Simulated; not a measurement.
# NdSi: from a guess to a relaxed structure

Aim: relax a trial structure of NdSi and see where it ends.

Method: DFT PBE, scalar-relativistic, plane waves, PAW; 4f electrons in the core of a trivalent norm-conserving potential.

2 further runs of the same task are left out: 1 that didn't finish, 1 set aside as unsound or not needed.

### Step 1. The system as given

The structure is cubic, space group Pm-3m (No. 221). The conventional cell has a = 3.551 Å, b = 3.551 Å, c = 3.551 Å, α = 90.00°, β = 90.00°, γ = 90.00°. Nd (site symmetry m-3m) is surrounded by 8 Si at 3.08 Å. Around Si (site symmetry m-3m) lie 8 Nd at 3.08 Å.

Structure file:

```
Nd Si
1.0
     3.55130    0.00000    0.00000
     0.00000    3.55130    0.00000
     0.00000    0.00000    3.55130
Nd Si
1 1
Direct
  0.00000 0.00000 0.00000
  0.50000 0.50000 0.50000
```

The cell is invented: species swapped into a database cell of HoAg (Pm-3m, No. 221), with Si on the Ho sites and Nd on the Ag sites. The dimensions are guesses.

### Step 2. Probe: one point on a coarse mesh

The input, input.yaml:

```yaml
crystal:
  lattice:
    - [3.55130063, 0.0, 0.0]
    - [0.0, 3.55130063, 0.0]
    - [0.0, 0.0, 3.55130063]
  atoms:
    - { symbol: Nd, position: [0.0, 0.0, 0.0] }
    - { symbol: Si, position: [0.5, 0.5, 0.5] }
basis:
  ecutwfc: 660
kpoints:
  mp_grid: { grid: [6, 6, 6] }
hamiltonian:
  xc: pbe
  pseudopotentials:
    kind: paw
    paw: { Nd: "pseudopotentials/pbe/nc/lanthanide_3plus/Nd.nc.paw" }
scf:
  occupations: { method: gaussian, width: 0.1 }
  lower_state_search: "off"
output:
  forces: true
  stress: true
  eigenvalues: true
```

Command:

```sh
$ dft run input.yaml --threads 1 --pin off --max-ram 2560MiB --backend cpu --events-out ev --progress --plain --runs-dir out
```

What it wrote, cut to the lines that bear on the results:

```text
[...]
SCF converged after 6 iterations
Free energy (F): -1676.456565 eV
[...]
E sigma→0 (E₀):  -1676.452564 eV
Entropy (-TS):   -0.008003 eV (-4.002 meV/atom)
Fermi energy:    11.905964 eV
[...]
--- Forces (eV/Å), atoms counted from 1 ---
  atom   1  Nd    -0.00000000     0.00000000     0.00000000
  atom   2  Si     0.00000000     0.00000000     0.00000000
[...]
--- Stress (GPa, compression-positive) ---
        6.568414       0.000000       0.000000
        0.000000       6.568414       0.000000
        0.000000       0.000000       6.568414
  P = ⅓ Tr σ = 6.5684 GPa (65.684 kbar)
--- Band table (eV; the first three rows and the last of 20) ---
  k-point 0: bands = ["-25.9651", "-6.8060", "-6.8060", "-6.8060", "2.6506", "10.5266", "10.5266", "13.6518", "13.6518", "13.6518", "16.0711", "16.0711"]
[...]
```

Run time: 2.8 s. Hardware: 1 thread of Intel Xeon at 2.50GHz (Skylake/Cascade Lake), shared host; peak memory 0.31 GiB.

Read-out: pressure 6.6 GPa, largest force 0.00 eV/Å, gap on this mesh none (metal). A cheap, loose relaxation comes first.

### Step 3. Rough relaxation on the coarse mesh

input.yaml: that of step 2 with these lines changed.

```diff
@@ -24 +24,6 @@
   eigenvalues: true
+relax:
+  adjacent_minimum: "off"
+  f_tol: 0.04
+  max_steps: 70
+  cell: { stress_tol: 0.4 }
```

Command:

```sh
$ dft run input.yaml --threads 1 --pin off --max-ram 2560MiB --backend cpu --events-out ev --progress --plain --runs-dir out
```

What it wrote:

```text
Warning: RAYON_NUM_THREADS=1 ignored (pool sized by the plan → 1); use --threads N
Nd: read from a norm-conserving record beside PAW files; such a site has no one-centre terms, and under a hybrid no exact exchange with its core (scaled_semilocal), whatever hamiltonian.pseudopotentials.frozen_core_exchange says
Engine: dft, x86_64-unknown-linux-gnu
Pseudopotentials: kind: paw
Pseudopotential: Nd, nc, valence charge 11, recommended cutoff 653.07327 eV (normal), <dir>
Pseudopotential: Si, paw, valence charge 4, recommended cutoff 420 eV (normal), Si.paw
Functional definition: PBE
  parameter kappa = 0.804
  parameter beta = 0.06672455060314922
  exchange = pbe_x(kappa = kappa, mu = beta*pi^2/3)
  correlation = pbe_c(beta = beta)
Crystal: 2 atoms, lattice volume = 44.788 Å³
Basis set: ecut = 660 eV, 1743 PW (Γ), exchange–correlation on 60×60×60 points (8 copies of the dense FFT grid, shifted against one another)
Bands: 12, of which v1, the nominal top of the filled ones, is band 8 counted from 1 (7 counted from 0)
Symmetry: 48 space group operations
Space group: Pm-3m (ITA 221), of the structure as read, at distance tolerance 3.6e-5 Å
k-points: 20 of 216
Non-local potential: Nd, projectors of the file, l = 0: 2, l = 1: 2, l = 2: 2, l = 3: 1
Non-local potential: Si, projectors of the file, l = 0: 2, l = 1: 2, l = 2: 2
PAW form: soft (Blöchl's): semilocal exchange-correlation on the pseudo side does not see the compensation charge
PAW one-centre angular grid: Si, 110 points (default); XC on 64 Gauss nodes
Initial density: superposition of atomic densities (chi_scale 0.1, normalization cell, long waves kept (reshape's long-wave potential 0.00 eV rms))
Initial wavefunctions: pseudopotential atomic-orbital guess
Functional: x = pbe(κ = 0.804, μ = 0.2195149727645171), c = pbe(β = 0.06672455060314922)
SCF iter   1: F=—  HF=-1676.470503 eV  |F-HF|=—  |Δ(HF+E_count)|=         —  Δρ=1.40e-2  dr2=7.49e-2  ethr=3.10e-3  ⟨swp⟩=5.0  Hψ=1406  notcnv=0
preconditioner: auto → none  [insulator: Δε(μ)=0.183 eV  Ē_g=13.560 eV  σ=0.100 eV  W_gap=0.73  n_scr=6 (ndim 8)  ℏωp=20.0 eV  f_vac=0.000  D(μ)=1.70/eV (n_scr^D=18)  ε∞_Penn≈3.2]
SCF iter   2: F=—  HF=-1676.457749 eV  |F-HF|=—  |Δ(HF+E_count)|=   1.28e-2  Δρ=6.67e-3  dr2=1.62e-2  ethr=4.99e-4  ⟨swp⟩=1.7  Hψ=463  notcnv=0
SCF iter   3: F=—  HF=-1676.456744 eV  |F-HF|=—  |Δ(HF+E_count)|=   1.00e-3  Δρ=8.80e-4  dr2=6.36e-4  ethr=1.08e-4  ⟨swp⟩=2.3  Hψ=361  notcnv=0
SCF iter   4: F=—  HF=-1676.456581 eV  |F-HF|=—  |Δ(HF+E_count)|=   1.63e-4  Δρ=2.91e-4  dr2=7.25e-5  ethr=4.24e-6  ⟨swp⟩=2.6  Hψ=394  notcnv=0
SCF iter   5: F=—  HF=-1676.456565 eV  |F-HF|=—  |Δ(HF+E_count)|=   1.59e-5  Δρ=6.95e-5  dr2=2.65e-6  ethr=4.83e-7  ⟨swp⟩=2.0  Hψ=318  notcnv=0
SCF iter   6: F=-1676.456565 eV  HF=-1676.456565 eV  |F-HF|=5.79e-9  |Δ(HF+E_count)|=   1.67e-7  Δρ=1.15e-5  dr2=4.95e-8  ethr=6.67e-10  ⟨swp⟩=5.7  Hψ=1282  notcnv=0
SCF 1 converged in 6 iterations: F = -1676.456565 eV  dr2 = 4.95e-8
relax step   1: F+E_penalty+E_count = -1676.45656513 eV  Δ(F+E_penalty+E_count) = +0.000e0 eV  max|allowed force component| = 5.259e-31 eV/Å  Δτ_max = 0.0000 Å  P = +6.568 GPa  Ω = 44.788 Å³  (6 SCF iters, dr2 threshold 1.00e-7 eV, accepted)
Crystal: 2 atoms, lattice volume = 51.669 Å³
Basis set: ecut = 660 eV, 1935 PW (Γ), exchange–correlation on 60×60×60 points (8 copies of the dense FFT grid, shifted against one another)
Initial density: handed on by an earlier stage of this run
Initial wavefunctions: those handed on with the density
iter 1 solved again at ethr=4.33e-5 eV; its pass at ethr=3.10e-3 eV (dr2=6.49e-3 eV) is discarded
SCF iter   1: F=—  HF=-1676.495039 eV  |F-HF|=—  |Δ(HF+E_count)|=         —  Δρ=2.96e-3  dr2=5.96e-3  ethr=4.33e-5  ⟨swp⟩=2.1  Hψ=2052  notcnv=0
preconditioner: auto → none  [metal: Δε(μ)=0.033 eV  Ē_g=5.893 eV  σ=0.100 eV  W_gap=0.18  n_scr=6 (ndim 8)  ℏωp=13.7 eV  f_vac=0.000  D(μ)=1.62/eV (n_scr^D=6)]
SCF iter   2: F=—  HF=-1676.493566 eV  |F-HF|=—  |Δ(HF+E_count)|=   1.47e-3  Δρ=1.29e-3  dr2=9.24e-4  ethr=3.97e-5  ⟨swp⟩=2.0  Hψ=309  notcnv=0
SCF iter   3: F=—  HF=-1676.493352 eV  |F-HF|=—  |Δ(HF+E_count)|=   2.14e-4  Δρ=6.18e-4  dr2=1.43e-4  ethr=6.16e-6  ⟨swp⟩=2.6  Hψ=362  notcnv=0
SCF iter   4: F=—  HF=-1676.493348 eV  |F-HF|=—  |Δ(HF+E_count)|=   4.67e-6  Δρ=2.83e-4  dr2=2.66e-5  ethr=9.56e-7  ⟨swp⟩=1.7  Hψ=293  notcnv=0
SCF iter   5: F=—  HF=-1676.493348 eV  |F-HF|=—  |Δ(HF+E_count)|=   1.49e-7  Δρ=5.67e-5  dr2=1.03e-6  ethr=1.77e-7  ⟨swp⟩=2.7  Hψ=390  notcnv=0
SCF iter   6: F=-1676.493348 eV  HF=-1676.493348 eV  |F-HF|=2.37e-9  |Δ(HF+E_count)|=   2.55e-7  Δρ=6.93e-6  dr2=1.54e-8  ethr=1.33e-9  ⟨swp⟩=6.8  Hψ=1286  notcnv=0
SCF 2 converged in 6 iterations: F = -1676.493348 eV  dr2 = 1.54e-8
relax step   2: F+E_penalty+E_count = -1676.49334802 eV  Δ(F+E_penalty+E_count) = -3.678e-2 eV  max|allowed force component| = 1.561e-31 eV/Å  Δτ_max = 0.0000 Å  P = -3.663 GPa  Ω = 51.669 Å³  energy of the carried Pulay correction = -1.375e-4 eV  (6 SCF iters, dr2 threshold 2.00e-7 eV, accepted)
Crystal: 2 atoms, lattice volume = 48.975 Å³
Basis set: ecut = 660 eV, 1863 PW (Γ), exchange–correlation on 60×60×60 points (8 copies of the dense FFT grid, shifted against one another)
iter 1 solved again at ethr=5.68e-6 eV; its pass at ethr=3.10e-3 eV (dr2=8.52e-4 eV) is discarded
SCF iter   1: F=—  HF=-1676.529666 eV  |F-HF|=—  |Δ(HF+E_count)|=         —  Δρ=1.07e-3  dr2=8.08e-4  ethr=5.68e-6  ⟨swp⟩=2.4  Hψ=1895  notcnv=0
preconditioner: auto → none  [insulator: Δε(μ)=0.134 eV  Ē_g=6.081 eV  σ=0.100 eV  W_gap=0.54  n_scr=6 (ndim 8)  ℏωp=14.0 eV  f_vac=0.000  D(μ)=1.55/eV (n_scr^D=6)  ε∞_Penn≈6.3]
SCF iter   2: F=—  HF=-1676.529456 eV  |F-HF|=—  |Δ(HF+E_count)|=   2.11e-4  Δρ=4.50e-4  dr2=9.91e-5  ethr=5.38e-6  ⟨swp⟩=2.0  Hψ=309  notcnv=0
SCF iter   3: F=—  HF=-1676.529430 eV  |F-HF|=—  |Δ(HF+E_count)|=   2.55e-5  Δρ=2.22e-4  dr2=1.45e-5  ethr=6.61e-7  ⟨swp⟩=2.4  Hψ=339  notcnv=0
SCF iter   4: F=—  HF=-1676.529430 eV  |F-HF|=—  |Δ(HF+E_count)|=   5.09e-7  Δρ=6.94e-5  dr2=1.30e-6  ethr=9.64e-8  ⟨swp⟩=2.1  Hψ=324  notcnv=0
SCF iter   5: F=-1676.529430 eV  HF=-1676.529430 eV  |F-HF|=1.01e-8  |Δ(HF+E_count)|=   1.50e-7  Δρ=9.17e-6  dr2=2.33e-8  ethr=1.33e-9  ⟨swp⟩=6.4  Hψ=1275  notcnv=0
SCF 3 converged in 5 iterations: F = -1676.529430 eV  dr2 = 2.33e-8
relax step   3: F+E_penalty+E_count = -1676.52943000 eV  Δ(F+E_penalty+E_count) = -3.608e-2 eV  max|allowed force component| = 1.068e-31 eV/Å  Δτ_max = 0.0000 Å  P = -0.480 GPa  Ω = 48.975 Å³  energy of the carried Pulay correction = -8.608e-5 eV  (5 SCF iters, dr2 threshold 2.00e-7 eV, accepted)
Crystal: 2 atoms, lattice volume = 48.593 Å³
iter 1 solved again at ethr=8.29e-7 eV; its pass at ethr=3.10e-3 eV (dr2=1.24e-4 eV) is discarded
SCF iter   1: F=—  HF=-1676.529966 eV  |F-HF|=—  |Δ(HF+E_count)|=         —  Δρ=1.63e-4  dr2=1.68e-5  ethr=8.29e-7  ⟨swp⟩=3.1  Hψ=1659  notcnv=0
preconditioner: auto → none  [insulator: Δε(μ)=0.140 eV  Ē_g=6.121 eV  σ=0.100 eV  W_gap=0.56  n_scr=6 (ndim 8)  ℏωp=14.1 eV  f_vac=0.000  D(μ)=1.55/eV (n_scr^D=6)  ε∞_Penn≈6.3]
SCF iter   2: F=—  HF=-1676.529961 eV  |F-HF|=—  |Δ(HF+E_count)|=   5.34e-6  Δρ=7.54e-5  dr2=2.47e-6  ethr=1.12e-7  ⟨swp⟩=2.0  Hψ=313  notcnv=0
SCF iter   3: F=—  HF=-1676.529960 eV  |F-HF|=—  |Δ(HF+E_count)|=   5.61e-7  Δρ=3.65e-5  dr2=4.05e-7  ethr=1.64e-8  ⟨swp⟩=2.6  Hψ=373  notcnv=0
SCF iter   4: F=-1676.529960 eV  HF=-1676.529960 eV  |F-HF|=1.23e-8  |Δ(HF+E_count)|=  7.62e-10  Δρ=1.60e-5  dr2=7.65e-8  ethr=1.33e-9  ⟨swp⟩=5.1  Hψ=1117  notcnv=0
SCF 4 converged in 4 iterations: F = -1676.529960 eV  dr2 = 7.65e-8
relax step   4: F+E_penalty+E_count = -1676.52996037 eV  Δ(F+E_penalty+E_count) = -5.304e-4 eV  max|allowed force component| = 4.520e-32 eV/Å  Δτ_max = 0.0000 Å  P = +0.045 GPa  Ω = 48.593 Å³  energy of the carried Pulay correction = -7.855e-5 eV  (4 SCF iters, dr2 threshold 2.00e-7 eV, accepted)
Basis set: ecut = 660 eV, 1863 PW (Γ), exchange–correlation on 64×64×64 points (8 copies of the dense FFT grid, shifted against one another)
Initial wavefunctions: pseudopotential atomic-orbital guess (no wavefunctions were taken with the density)
iter 1 solved again at ethr=3.12e-7 eV; its pass at ethr=3.10e-3 eV (dr2=4.67e-5 eV) is discarded
SCF iter   1: F=—  HF=-1676.530035 eV  |F-HF|=—  |Δ(HF+E_count)|=         —  Δρ=2.38e-5  dr2=8.23e-8  ethr=3.12e-7  ⟨swp⟩=3.4  Hψ=2165  notcnv=0
preconditioner: auto → none  [insulator: Δε(μ)=0.139 eV  Ē_g=6.122 eV  σ=0.100 eV  W_gap=0.56  n_scr=6 (ndim 8)  ℏωp=14.1 eV  f_vac=0.000  D(μ)=1.56/eV (n_scr^D=6)  ε∞_Penn≈6.3]
SCF iter   2: F=—  HF=-1676.530032 eV  |F-HF|=—  |Δ(HF+E_count)|=   2.95e-6  Δρ=1.18e-5  dr2=1.85e-8  ethr=5.49e-10  ⟨swp⟩=2.7  Hψ=403  notcnv=0
SCF iter   3: F=—  HF=-1676.530032 eV  |F-HF|=—  |Δ(HF+E_count)|=   2.43e-8  Δρ=2.08e-6  dr2=4.73e-9  ethr=1.23e-10  ⟨swp⟩=2.7  Hψ=399  notcnv=0
SCF iter   4: F=-1676.530032 eV  HF=-1676.530032 eV  |F-HF|=3.75e-11  |Δ(HF+E_count)|=   1.15e-9  Δρ=3.99e-7  dr2=1.31e-10  ethr=8.53e-12  ⟨swp⟩=5.7  Hψ=973  notcnv=0
SCF 5 converged in 4 iterations: F = -1676.530032 eV  dr2 = 1.31e-10
relax step   5: F+E_penalty+E_count = -1676.53003242 eV  Δ(F+E_penalty+E_count) = -7.205e-5 eV  max|allowed force component| = 1.068e-31 eV/Å  Δτ_max = 0.0000 Å  P = +0.047 GPa  Ω = 48.593 Å³  stress off target by 4.68e-2 GPa  SCF on the basis re-selected at this cell (its energy is not comparable with the rows above)  (4 SCF iters)
basis re-selected at this cell: Δ(F+E_penalty+E_count) = -7.205e-5 eV, ΔP = +0.002 GPa vs the last step (what re-selecting the basis moved, of the pressure what is left beyond the Pulay correction that the steps carried, after the strain that the cell walked since its last selection, with what the two solves' SCF thresholds leave and, on support functions, any second-order correction that the steps lacked; it is no measure of the basis error at this ecutwfc). The dense FFT grid was sized anew with the basis: this SCF ran on 32×32×32 points, the steps before it on 30×30×30, so part of this shift can come from that change (see relax.cell in the input reference). This SCF's stress stands 4.68e-2 GPa from its target on what of the cell is left free (relax.cell.stress_tol is 4.00e-1 GPa) and its largest allowed force component is 1.07e-31 eV/Å (relax.f_tol is 4.00e-2 eV/Å): within both
SCF converged after 4 iterations
Free energy (F): -1676.530032 eV
Harris-Foulkes:  -1676.530032 eV  (|F-HF|=3.75e-11)
Internal energy: -1676.522251 eV  (E = F + TS)
E sigma→0 (E₀):  -1676.526142 eV
Entropy (-TS):   -0.007781 eV (-3.891 meV/atom)
Fermi energy:    10.794724 eV
--- Per-component energies (eV) ---
  E_band       = -52.901552
  E_kinetic    = 279.595956
  E_local      = -430.104136  (includes V_loc(G=0)·N_el)
  E_nonlocal   = 78.187425
  E_hartree    = 124.067351
  E_xc         = -309.737429
  E_vxc        = -226.635950  (∫ρ·V_xc dr)
  E_paw        = -512.366111  (= ΣΔE_a)
  E_vpaw       = -2.079578  (= ΣTr[D̂ρ^β])
  E_aug_tail   = 0.000002  (compensation charges beyond the density's cutoff)
  E_ewald      = -906.165308
  E_smearing   = -0.007781  (= −TS)
  E_closure    = -0.000000  (closes the sum)
  Σ components = -1676.530032   (vs F -1676.530032, Δ=0.00e0)
--- Forces (eV/Å), atoms counted from 1 ---
  atom   1  Nd    -0.00000000    -0.00000000    -0.00000000
  atom   2  Si     0.00000000     0.00000000     0.00000000
  max |Σ_I F_I| component: 2.14e-31 eV/Å
--- Stress (GPa, compression-positive) ---
        0.046806      -0.000000       0.000000
       -0.000000       0.046806       0.000000
        0.000000       0.000000       0.046806
  P = ⅓ Tr σ = 0.0468 GPa (0.468 kbar)
--- Band table (eV; the first three rows and the last of 20) ---
  k-point 0: bands = ["-27.2520", "-8.1227", "-8.1227", "-8.1227", "1.8505", "9.6591", "9.6591", "12.3468", "12.3468", "12.3468", "14.6883", "14.6883"]
  k-point 1: bands = ["-27.2405", "-8.3049", "-8.1060", "-8.1060", "2.2298", "9.2010", "9.8690", "11.6707", "11.6707", "12.2877", "14.8263", "15.4259"]
  k-point 2: bands = ["-27.2172", "-8.6451", "-8.0721", "-8.0721", "3.1768", "7.5467", "10.3858", "10.7769", "10.7769", "14.0561", "15.1354", "16.4400"]
  k-point 19: bands = ["-27.1178", "-8.5659", "-8.5659", "-8.5659", "5.4785", "7.1237", "7.1237", "7.1237", "15.6129", "15.6129", "15.6129", "17.0602"]
--- Relaxed structure (4 steps of the walk, 4 accepted, 1 SCFs on fresh bases) ---
  F+E_penalty+E_count = -1676.53003242 eV   max|allowed force component| = 1.068e-31 eV/Å   (the final SCF, on the basis selected at the relaxed cell)
  cell:  # Å, volume = 48.5933 Å³
    - [3.649152558511557, 6.98149604840373e-34, 1.412348625883973e-33]
    - [6.018531076210111e-34, 3.649152558511557, 0.0]
    - [3.8518598887744713e-34, 0.0, 3.649152558511557]
  atoms:
    - { symbol: Nd, position: [1.6269503585117962e-34, 2.485618603281929e-35, 2.7115839308530345e-35] }
    - { symbol: Si, position: [0.5, 0.5, 0.5] }
```

It took 14 s on 1 thread of Intel Xeon at 2.50GHz (Skylake/Cascade Lake), shared host; peak memory 0.33 GiB.

Relaxation path:

| step | E - E(step 1) (eV/cell) | largest force component (eV/Å) | pressure (GPa) | volume (Å³) |
| --- | --- | --- | --- | --- |
| 1 | 0.0000 | 0.0000 | 6.57 | 44.79 |
| 2 | -0.0368 | 0.0000 | -3.66 | 51.67 |
| 3 | -0.0729 | 0.0000 | -0.48 | 48.98 |
| 4 | -0.0734 | 0.0000 | 0.05 | 48.59 |
| 5 | -0.0735 | 0.0000 | 0.05 | 48.59 |

Step 1 is the start. Step 5 repeats the geometry before it on a plane-wave basis chosen anew for that cell, so its energy need not be comparable with the rows above.

|  | before | after | change |
| --- | --- | --- | --- |
| a (Å) | 3.551 | 3.649 | +2.8 % |
| b (Å) | 3.551 | 3.649 | +2.8 % |
| c (Å) | 3.551 | 3.649 | +2.8 % |
| volume (Å³/atom) | 22.39 | 24.30 | +8.5 % |
| shortest distance (Å) | 3.076 | 3.160 | +2.8 % |
| space group (0.01 Å) | Pm-3m | Pm-3m | same |

The run keeps the 48 symmetry operations of the start, so it could not have lowered the symmetry.

[end of part 1 of 2]
